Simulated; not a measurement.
# TiCo2: tests of the settings, part 3 of 4

The task, for TiCo2: test the mixing preconditioner.

DFT PBEsol, scalar-relativistic, plane waves, PAW.

**5. Mixing preconditioner set to ldos**

input.yaml

```yaml
crystal:
  lattice:
    - [0.0, 3.352, 3.352]
    - [3.352, 0.0, 3.352]
    - [3.352, 3.352, 0.0]
  atoms:
    - { symbol: Ti, position: [0.5, 0.5, 0.5], spin: -0.31 }
    - { symbol: Ti, position: [0.75, 0.75, 0.75], spin: -0.31 }
    - { symbol: Co, position: [0.125, 0.125, 0.125], spin: 0.82 }
    - { symbol: Co, position: [0.625, 0.125, 0.125], spin: 0.82 }
    - { symbol: Co, position: [0.125, 0.125, 0.625], spin: 0.82 }
    - { symbol: Co, position: [0.125, 0.625, 0.125], spin: 0.82 }
basis:
  ecutwfc: 420
kpoints:
  mp_grid: { grid: [10, 10, 10] }
hamiltonian:
  xc: pbesol
scf:
  occupations: { method: gaussian, width: 0.1 }
  mixing: { preconditioner: ldos }
  max_iter: 120
  lower_state_search: "off"
  initial_density: { chi_scale: 0, normalization: atom }
output:
  forces: true
  stress: true
  eigenvalues: true
  populations: true
magnetization:
  spin_polarized: true
```

The run is started by

```bash
> dft run input.yaml --threads 1 --pin off --max-ram 2560MiB --backend cpu --events-out ev --progress --plain --runs-dir out
```

The program printed:

```text
Warning: RAYON_NUM_THREADS=1 ignored (pool sized by the plan → 1); use --threads N
Engine: dft, x86_64-unknown-linux-gnu
Pseudopotentials: kind: paw
Pseudopotential: Ti, paw, valence charge 12, recommended cutoff 420 eV (normal), Ti.paw
Pseudopotential: Co, paw, valence charge 17, recommended cutoff 420 eV (normal), Co.paw
Functional definition: PBEsol
  exchange = pbesol_x
  correlation = pbesol_c
Crystal: 6 atoms, lattice volume = 75.326 Å³
Basis set: ecut = 420 eV, 1459 PW (Γ), exchange–correlation on 64×64×64 points (8 copies of the dense FFT grid, shifted against one another)
Bands: 58, of which v1, the nominal top of the filled ones, is band 46 counted from 1 (45 counted from 0)
Symmetry: 48 space group operations
Space group: Fd-3m (ITA 227), of the structure as read, at distance tolerance 4.2e-5 Å
Magnetic group: BNS 227.128 (UNI 1630), of the structure as read, at distance tolerance 4.2e-5 Å
k-points: 47 of 1000
Non-local potential: Ti, projectors of the file, l = 0: 3, l = 1: 2, l = 2: 3, l = 3: 1
Non-local potential: Co, projectors of the file, l = 0: 3, l = 1: 2, l = 2: 3, l = 3: 1
PAW form: soft (Blöchl's): semilocal exchange-correlation on the pseudo side does not see the compensation charge
PAW frozen core: Ti, regenerated for the run's functional, and the local potential with it (the file was generated under x = pbe(κ = 0.804, μ = 0.2195149727645171), c = pbe(β = 0.06672455060314922))
PAW frozen core: Co, regenerated for the run's functional, and the local potential with it (the file was generated under x = pbe(κ = 0.804, μ = 0.2195149727645171), c = pbe(β = 0.06672455060314922))
PAW one-centre angular grid: Ti, 590 points (default); XC on 64 Gauss nodes
PAW one-centre angular grid: Co, 590 points (default); XC on 64 Gauss nodes
Initial density: superposition of atomic densities (neutral atoms: chi_scale 0, normalization atom)
Starting moments: Σ|m| = 3.9 μB on 6 of 6 sites
Initial wavefunctions: pseudopotential atomic-orbital guess
Functional: x = pbesol(κ = 0.804, μ = 0.12345679012345678), c = pbesol(β = 0.046)
spin=Collinear: LDOS preconditioning applied to the charge; magnetization (m = ρ↑ − ρ↓) channel mixes plain (no charge-response kernel on spin).
SCF iter   1: F=—  HF=-25325.859631 eV  |F-HF|=—  |Δ(HF+E_count)|=         —  Δρ=1.07e-1 (↑5.87e-2 ↓1.07e-1)  dr2=3.74e1  dr2_m=5.53e-1  M=1.583 μB ∫|m|=2.220 μB  β_m=0.30  ethr=3.10e-3  ⟨swp⟩=3.7  Hψ=15552  notcnv=0
SCF iter   2: F=—  HF=-25321.996218 eV  |F-HF|=—  |Δ(HF+E_count)|=    3.86e0  Δρ=3.51e-2 (↑3.06e-2 ↓3.51e-2)  dr2=1.70e0  dr2_m=3.16e-2  M=2.084 μB ∫|m|=3.099 μB  β_m=0.30  ethr=3.10e-3  ⟨swp⟩=2.9  Hψ=10141  notcnv=0  defer=405
SCF iter   3: F=—  HF=-25321.703021 eV  |F-HF|=—  |Δ(HF+E_count)|=   2.93e-1  Δρ=9.65e-3 (↑9.44e-3 ↓9.65e-3)  dr2=1.70e-1  dr2_m=1.38e-2  M=1.963 μB ∫|m|=3.056 μB  β_m=0.30  ethr=1.85e-3  ⟨swp⟩=2.0  Hψ=7651  notcnv=0  defer=406
SCF iter   4: F=—  HF=-25321.668990 eV  |F-HF|=—  |Δ(HF+E_count)|=   3.40e-2  Δρ=8.52e-3 (↑6.86e-3 ↓8.52e-3)  dr2=1.27e-1  dr2_m=9.39e-3  M=1.997 μB ∫|m|=3.165 μB  β_m=1.00  ethr=1.85e-4  ⟨swp⟩=2.5  Hψ=8913  notcnv=0  defer=329
SCF iter   5: F=—  HF=-25321.695642 eV  |F-HF|=—  |Δ(HF+E_count)|=   2.67e-2  Δρ=1.46e-2 (↑9.09e-3 ↓1.46e-2)  dr2=5.44e-1  dr2_m=8.02e-3  M=1.820 μB ∫|m|=3.073 μB  β_m=0.30  ethr=1.38e-4  ⟨swp⟩=2.1  Hψ=8671  notcnv=0  defer=329
SCF iter   6: F=—  HF=-25321.680371 eV  |F-HF|=—  |Δ(HF+E_count)|=   1.53e-2  Δρ=8.59e-3 (↑3.79e-3 ↓8.59e-3)  dr2=1.74e-1  dr2_m=5.12e-3  M=1.956 μB ∫|m|=3.277 μB  β_m=1.00  ethr=1.38e-4  ⟨swp⟩=2.2  Hψ=8004  notcnv=0  defer=329
SCF iter   7: F=—  HF=-25321.672791 eV  |F-HF|=—  |Δ(HF+E_count)|=   7.58e-3  Δρ=3.87e-3 (↑1.92e-3 ↓3.87e-3)  dr2=2.96e-2  dr2_m=1.14e-3  M=1.893 μB ∫|m|=3.243 μB  β_m=0.30  ethr=1.38e-4  ⟨swp⟩=2.0  Hψ=6816  notcnv=0  defer=328
SCF iter   8: F=—  HF=-25321.673561 eV  |F-HF|=—  |Δ(HF+E_count)|=   7.70e-4  Δρ=5.46e-4 (↑5.46e-4 ↓3.42e-4)  dr2=3.29e-4  dr2_m=4.82e-5  M=1.917 μB ∫|m|=3.282 μB  β_m=0.30  ethr=3.21e-5  ⟨swp⟩=1.1  Hψ=5225  notcnv=0  defer=328
SCF iter   9: F=—  HF=-25321.674652 eV  |F-HF|=—  |Δ(HF+E_count)|=   1.09e-3  Δρ=6.89e-4 (↑6.89e-4 ↓3.72e-4)  dr2=1.22e-4  dr2_m=1.83e-4  M=1.927 μB ∫|m|=3.299 μB  β_m=1.00  ethr=3.58e-7  ⟨swp⟩=1.7  Hψ=6688  notcnv=0  defer=328
SCF iter  10: F=—  HF=-25321.675145 eV  |F-HF|=—  |Δ(HF+E_count)|=   4.93e-4  Δρ=6.00e-4 (↑5.66e-4 ↓6.00e-4)  dr2=1.55e-6  dr2_m=2.34e-4  M=1.934 μB ∫|m|=3.327 μB  β_m=1.00  ethr=1.32e-7  ⟨swp⟩=2.0  Hψ=6886  notcnv=0  defer=328
SCF iter  11: F=—  HF=-25321.675450 eV  |F-HF|=—  |Δ(HF+E_count)|=   3.06e-4  Δρ=7.23e-4 (↑4.27e-4 ↓7.23e-4)  dr2=8.04e-5  dr2_m=2.25e-4  M=1.946 μB ∫|m|=3.353 μB  β_m=1.00  ethr=1.68e-9  ⟨swp⟩=2.6  Hψ=10111  notcnv=0  defer=328
SCF iter  12: F=—  HF=-25321.675703 eV  |F-HF|=—  |Δ(HF+E_count)|=   2.52e-4  Δρ=5.86e-4 (↑4.31e-4 ↓5.86e-4)  dr2=2.52e-5  dr2_m=1.74e-4  M=1.957 μB ∫|m|=3.374 μB  β_m=1.00  ethr=1.68e-9  ⟨swp⟩=2.5  Hψ=10372  notcnv=0  defer=328
SCF iter  13: F=—  HF=-25321.675951 eV  |F-HF|=—  |Δ(HF+E_count)|=   2.48e-4  Δρ=9.09e-4 (↑2.93e-4 ↓9.09e-4)  dr2=4.10e-4  dr2_m=2.25e-4  M=1.970 μB ∫|m|=3.397 μB  β_m=1.00  ethr=1.68e-9  ⟨swp⟩=2.5  Hψ=9794  notcnv=0  defer=328
SCF iter  14: F=—  HF=-25321.676140 eV  |F-HF|=—  |Δ(HF+E_count)|=   1.89e-4  Δρ=9.82e-4 (↑2.17e-4 ↓9.82e-4)  dr2=7.07e-4  dr2_m=2.01e-4  M=1.983 μB ∫|m|=3.419 μB  β_m=1.00  ethr=1.68e-9  ⟨swp⟩=2.6  Hψ=9737  notcnv=0  defer=328
SCF iter  15: F=—  HF=-25321.676328 eV  |F-HF|=—  |Δ(HF+E_count)|=   1.88e-4  Δρ=1.12e-3 (↑2.44e-4 ↓1.12e-3)  dr2=1.19e-3  dr2_m=2.03e-4  M=1.996 μB ∫|m|=3.441 μB  β_m=1.00  ethr=1.68e-9  ⟨swp⟩=2.5  Hψ=9451  notcnv=0  defer=328
SCF iter  16: F=—  HF=-25321.676485 eV  |F-HF|=—  |Δ(HF+E_count)|=   1.57e-4  Δρ=1.15e-3 (↑2.83e-4 ↓1.15e-3)  dr2=1.44e-3  dr2_m=1.82e-4  M=2.008 μB ∫|m|=3.462 μB  β_m=1.00  ethr=1.68e-9  ⟨swp⟩=2.6  Hψ=9529  notcnv=0  defer=328
SCF iter  17: F=—  HF=-25321.676620 eV  |F-HF|=—  |Δ(HF+E_count)|=   1.35e-4  Δρ=1.11e-3 (↑2.94e-4 ↓1.11e-3)  dr2=1.41e-3  dr2_m=1.56e-4  M=2.018 μB ∫|m|=3.482 μB  β_m=1.00  ethr=1.68e-9  ⟨swp⟩=2.5  Hψ=9628  notcnv=0  defer=328
SCF iter  18: F=—  HF=-25321.676754 eV  |F-HF|=—  |Δ(HF+E_count)|=   1.34e-4  Δρ=1.13e-3 (↑3.21e-4 ↓1.13e-3)  dr2=1.54e-3  dr2_m=1.49e-4  M=2.029 μB ∫|m|=3.501 μB  β_m=1.00  ethr=1.68e-9  ⟨swp⟩=2.4  Hψ=9407  notcnv=0  defer=328
SCF iter  19: F=—  HF=-25321.676905 eV  |F-HF|=—  |Δ(HF+E_count)|=   1.51e-4  Δρ=1.31e-3 (↑4.32e-4 ↓1.31e-3)  dr2=2.33e-3  dr2_m=1.67e-4  M=2.040 μB ∫|m|=3.521 μB  β_m=1.00  ethr=1.68e-9  ⟨swp⟩=2.3  Hψ=9243  notcnv=0  defer=328
SCF iter  20: F=—  HF=-25321.677092 eV  |F-HF|=—  |Δ(HF+E_count)|=   1.87e-4  Δρ=1.63e-3 (↑6.57e-4 ↓1.63e-3)  dr2=4.20e-3  dr2_m=2.01e-4  M=2.052 μB ∫|m|=3.543 μB  β_m=1.00  ethr=1.68e-9  ⟨swp⟩=2.5  Hψ=9798  notcnv=0  defer=328
SCF iter  21: F=—  HF=-25321.677134 eV  |F-HF|=—  |Δ(HF+E_count)|=   4.22e-5  Δρ=1.41e-3 (↑6.48e-4 ↓1.41e-3)  dr2=3.43e-3  dr2_m=1.23e-4  M=2.061 μB ∫|m|=3.561 μB  β_m=0.30  ethr=1.68e-9  ⟨swp⟩=2.6  Hψ=10238  notcnv=0  defer=328
Mixer restart at iter 21: flushing history
spin-set hold released at iteration 21 (site moments' squared step at or under half its running peak, from the soft ceiling on): the magnetisation degrees of freedom join the quasi-Newton model from the next iteration; the mixer history was flushed
SCF iter  22: F=—  HF=-25321.677209 eV  |F-HF|=—  |Δ(HF+E_count)|=   7.51e-5  Δρ=1.03e-3 (↑3.15e-4 ↓1.03e-3)  dr2=1.18e-3  dr2_m=1.81e-4  M=2.065 μB ∫|m|=3.569 μB  β_m=0.56  ethr=1.68e-9  ⟨swp⟩=3.0  Hψ=10564  notcnv=0  defer=328
SCF iter  23: F=—  HF=-25321.677501 eV  |F-HF|=—  |Δ(HF+E_count)|=   2.92e-4  Δρ=1.50e-3 (↑2.61e-4 ↓1.50e-3)  dr2=9.76e-4  dr2_m=5.14e-4  M=2.089 μB ∫|m|=3.613 μB  β_m=0.35  ethr=1.68e-9  ⟨swp⟩=3.0  Hψ=12836  notcnv=0  defer=328
SCF iter  24: F=—  HF=-25321.677576 eV  |F-HF|=—  |Δ(HF+E_count)|=   7.47e-5  Δρ=1.07e-3 (↑1.07e-3 ↓3.07e-4)  dr2=3.00e-4  dr2_m=3.22e-4  M=2.098 μB ∫|m|=3.638 μB  β_m=0.17  ethr=1.68e-9  ⟨swp⟩=3.4  Hψ=14045  notcnv=0  defer=328
SCF iter  25: F=—  HF=-25321.677642 eV  |F-HF|=—  |Δ(HF+E_count)|=   6.62e-5  Δρ=5.19e-4 (↑5.19e-4 ↓3.85e-4)  dr2=1.98e-5  dr2_m=1.35e-4  M=2.115 μB ∫|m|=3.675 μB  β_m=0.39  ethr=1.68e-9  ⟨swp⟩=3.0  Hψ=11333  notcnv=0  defer=328
SCF iter  26: F=—  HF=-25321.677778 eV  |F-HF|=—  |Δ(HF+E_count)|=   1.36e-4  Δρ=1.63e-4 (↑1.09e-4 ↓1.63e-4)  dr2=7.79e-6  dr2_m=1.20e-5  M=2.157 μB ∫|m|=3.764 μB  β_m=0.65  ethr=1.68e-9  ⟨swp⟩=3.1  Hψ=11688  notcnv=0  defer=328
SCF iter  27: F=—  HF=-25321.677795 eV  |F-HF|=—  |Δ(HF+E_count)|=   1.66e-5  Δρ=6.14e-5 (↑2.90e-5 ↓6.14e-5)  dr2=1.70e-6  dr2_m=1.21e-6  M=2.172 μB ∫|m|=3.800 μB  β_m=0.83  ethr=1.68e-9  ⟨swp⟩=3.0  Hψ=10826  notcnv=0  defer=328
SCF iter  28: F=—  HF=-25321.677796 eV  |F-HF|=—  |Δ(HF+E_count)|=   1.33e-6  Δρ=2.56e-5 (↑2.56e-5 ↓1.86e-5)  dr2=8.30e-7  dr2_m=1.06e-7  M=2.172 μB ∫|m|=3.805 μB  β_m=0.80  ethr=1.68e-9  ⟨swp⟩=2.0  Hψ=7208  notcnv=0  defer=328
SCF iter  29: F=—  HF=-25321.677796 eV  |F-HF|=—  |Δ(HF+E_count)|=   5.15e-8  Δρ=2.21e-5 (↑2.21e-5 ↓1.17e-5)  dr2=6.11e-7  dr2_m=4.13e-8  M=2.172 μB ∫|m|=3.805 μB  β_m=0.86  ethr=9.02e-10  ⟨swp⟩=1.6  Hψ=6018  notcnv=0  defer=328
SCF iter  30: F=-25321.677796 eV  HF=-25321.677796 eV  |F-HF|=3.78e-9  |Δ(HF+E_count)|=   6.75e-8  Δρ=2.97e-6 (↑1.19e-6 ↓2.97e-6)  dr2=4.84e-9  dr2_m=1.70e-9  M=2.173 μB ∫|m|=3.809 μB  ethr=1.09e-10  ⟨swp⟩=8.6  Hψ=21601  notcnv=0
SCF 1 converged in 30 iterations: F = -25321.677796 eV  dr2 = 4.84e-9
SCF converged after 30 iterations
Magnetization: 2.1727 μB (47.0863 up, 44.9137 down)
Absolute magnetization: 3.8085 μB (∫|ρ↑−ρ↓|, with the PAW one-centre terms)
Spin contamination: 0.2583 ħ² per cell (⟨S²⟩ above its minimum at these occupations)
Per-site moments (μB) at R_I (Å): [(-0.28429139894599714, 1.1464742744061027), (-0.284291398945998, 1.1464742744061027), (0.7435402920597995, 0.9777165463466391), (0.7435402920597995, 0.9777165463466391), (0.7435402920597997, 0.9777165463466391), (0.7435402920597995, 0.9777165463466391)]
Free energy (F): -25321.677796 eV
Harris-Foulkes:  -25321.677796 eV  (|F-HF|=3.78e-9)
Internal energy: -25321.635070 eV  (E = F + TS)
E sigma→0 (E₀):  -25321.656433 eV
Entropy (-TS):   -0.042726 eV (-7.121 meV/atom)
Fermi energy:    16.864233 eV
--- Per-component energies (eV) ---
  E_band       = -1330.592450
  E_kinetic    = 2366.411535
  E_local      = -14360.409151  (includes V_loc(G=0)·N_el)
  E_nonlocal   = 1828.496724
  E_hartree    = 6090.635665
  E_xc         = -827.787235
  E_vxc        = -1065.556084  (∫ρ·V_xc dr)
  E_paw        = -7969.127432  (= ΣΔE_a)
  E_vpaw       = -2280.807614  (= ΣTr[D̂ρ^β])
  E_aug_tail   = 0.000459  (compensation charges beyond the density's cutoff)
  E_ewald      = -12450.888079
  E_core_change = 1.032446  (= ΣΔE_core)
  E_smearing   = -0.042726  (= −TS)
  E_closure    = -0.000000  (closes the sum)
  Σ components = -25321.677796   (vs F -25321.677796, Δ=0.00e0)
--- Forces (eV/Å), atoms counted from 1 ---
  atom   1  Ti     0.00000000     0.00000000     0.00000000
  atom   2  Ti     0.00000000     0.00000000     0.00000000
  atom   3  Co     0.00000000    -0.00000000    -0.00000000
  atom   4  Co     0.00000000    -0.00000000    -0.00000000
  atom   5  Co     0.00000000    -0.00000000     0.00000000
  atom   6  Co     0.00000000    -0.00000000    -0.00000000
  max |Σ_I F_I| component: 2.08e-17 eV/Å
--- Stress (GPa, compression-positive) ---
      -11.668025       0.000000      -0.000000
        0.000000     -11.668025      -0.000000
        0.000000      -0.000000     -11.668025
  P = ⅓ Tr σ = -11.6680 GPa (-116.680 kbar)
--- Band table (eV; the first three rows and the last of 94) ---
  k-point 0 ↑: bands = ["-78.3269", "-78.2589", "-78.2589", "-78.2589", "-42.0636", "-41.7968", "-41.7968", "-41.7968", "-41.7000", "-41.7000", "-41.5581", "-41.5581", "-41.5581", "-41.5460", "-41.5460", "-41.5460", "-39.9054", "-39.8219", "-16.3041", "-16.3041", "-16.3041", "-16.1181", "-16.1181", "-16.1181", "8.7391", "11.9417", "12.7265", "12.7265", "12.7265", "13.5149", "13.5149", "13.5149", "13.8014", "13.8014", "15.6877", "15.6877", "15.7269", "15.7269", "15.7269", "15.8189", "15.8189", "15.8583", "15.8583", "15.8583", "16.2134", "16.2134", "16.2134", "17.2135", "17.2135", "17.2135", "17.7851", "17.7851", "17.7851", "18.0505", "19.4433", "19.4433", "22.3897", "22.3897"]
  k-point 1 ↑: bands = ["-78.3257", "-78.2602", "-78.2589", "-78.2589", "-42.0565", "-41.7959", "-41.7937", "-41.7937", "-41.6985", "-41.6985", "-41.5666", "-41.5599", "-41.5599", "-41.5489", "-41.5489", "-41.5460", "-39.9036", "-39.8234", "-16.3060", "-16.3060", "-16.3034", "-16.1194", "-16.1162", "-16.1162", "8.8511", "11.9873", "12.7406", "12.7521", "12.7521", "13.4601", "13.5461", "13.5461", "13.8236", "13.8236", "15.4658", "15.4658", "15.5728", "15.6298", "15.6298", "15.8086", "15.8086", "15.8536", "15.9992", "15.9992", "16.1732", "16.3153", "16.3153", "17.2135", "17.2283", "17.2717", "17.2717", "17.7598", "17.7598", "18.5706", "19.4179", "19.4179", "21.7950", "22.3161"]
  k-point 2 ↑: bands = ["-78.3222", "-78.2637", "-78.2589", "-78.2589", "-42.0370", "-41.7928", "-41.7856", "-41.7856", "-41.6932", "-41.6932", "-41.5906", "-41.5698", "-41.5698", "-41.5526", "-41.5526", "-41.5460", "-39.8985", "-39.8277", "-16.3109", "-16.3109", "-16.3021", "-16.1222", "-16.1111", "-16.1111", "9.1784", "12.0979", "12.7827", "12.8231", "12.8231", "13.3097", "13.6354", "13.6354", "13.8928", "13.8928", "15.1891", "15.2309", "15.2309", "15.2923", "15.2923", "15.8222", "15.8222", "15.8415", "15.8554", "16.0728", "16.0728", "16.5981", "16.5981", "16.7911", "17.2135", "17.3305", "17.3305", "17.7465", "17.7465", "19.1361", "19.3653", "19.3653", "20.7984", "22.0536"]
  k-point 46 ↓: bands = ["-77.4101", "-77.4101", "-77.3753", "-77.3753", "-40.9964", "-40.9964", "-40.8661", "-40.8661", "-40.8124", "-40.8124", "-40.7985", "-40.7985", "-40.7380", "-40.7380", "-40.7092", "-40.7092", "-40.1094", "-40.1094", "-16.5997", "-16.5997", "-16.4663", "-16.4663", "-16.3322", "-16.3322", "11.9392", "11.9392", "12.9720", "12.9720", "14.0290", "14.0290", "14.1671", "14.1671", "14.4271", "14.4271", "14.7460", "14.7460", "15.1302", "15.1302", "15.3183", "15.3183", "15.6276", "15.6276", "16.2417", "16.2417", "16.9911", "16.9911", "17.3266", "17.3266", "17.7320", "17.7320", "18.1227", "18.1227", "18.9082", "18.9082", "18.9887", "18.9887", "19.1747", "19.1747"]
--- Löwdin populations: 6 sites ---
  site symbol       q [e]    m [muB]
     0     Ti     11.7696    -0.3500
     1     Ti     11.7696    -0.3500
     2     Co     16.8324     0.7437
     3     Co     16.8324     0.7437
     4     Co     16.8324     0.7437
     5     Co     16.8324     0.7437
  spilling = 0.012297 (of n_electrons = 92.000000)
```

Wall time 38 s (1 thread of Intel Xeon 6975P-C (Granite Rapids), shared host); peak memory 0.62 GiB.

Result: -4220.2761 eV/atom at zero smearing, pressure -11.67 GPa and no gap on the mesh. Site moments in spheres: Ti -0.28 (×2), Co +0.74 (×4) μB; cell moment 2.17 μB.

(Part 3 of 4 ends here.)
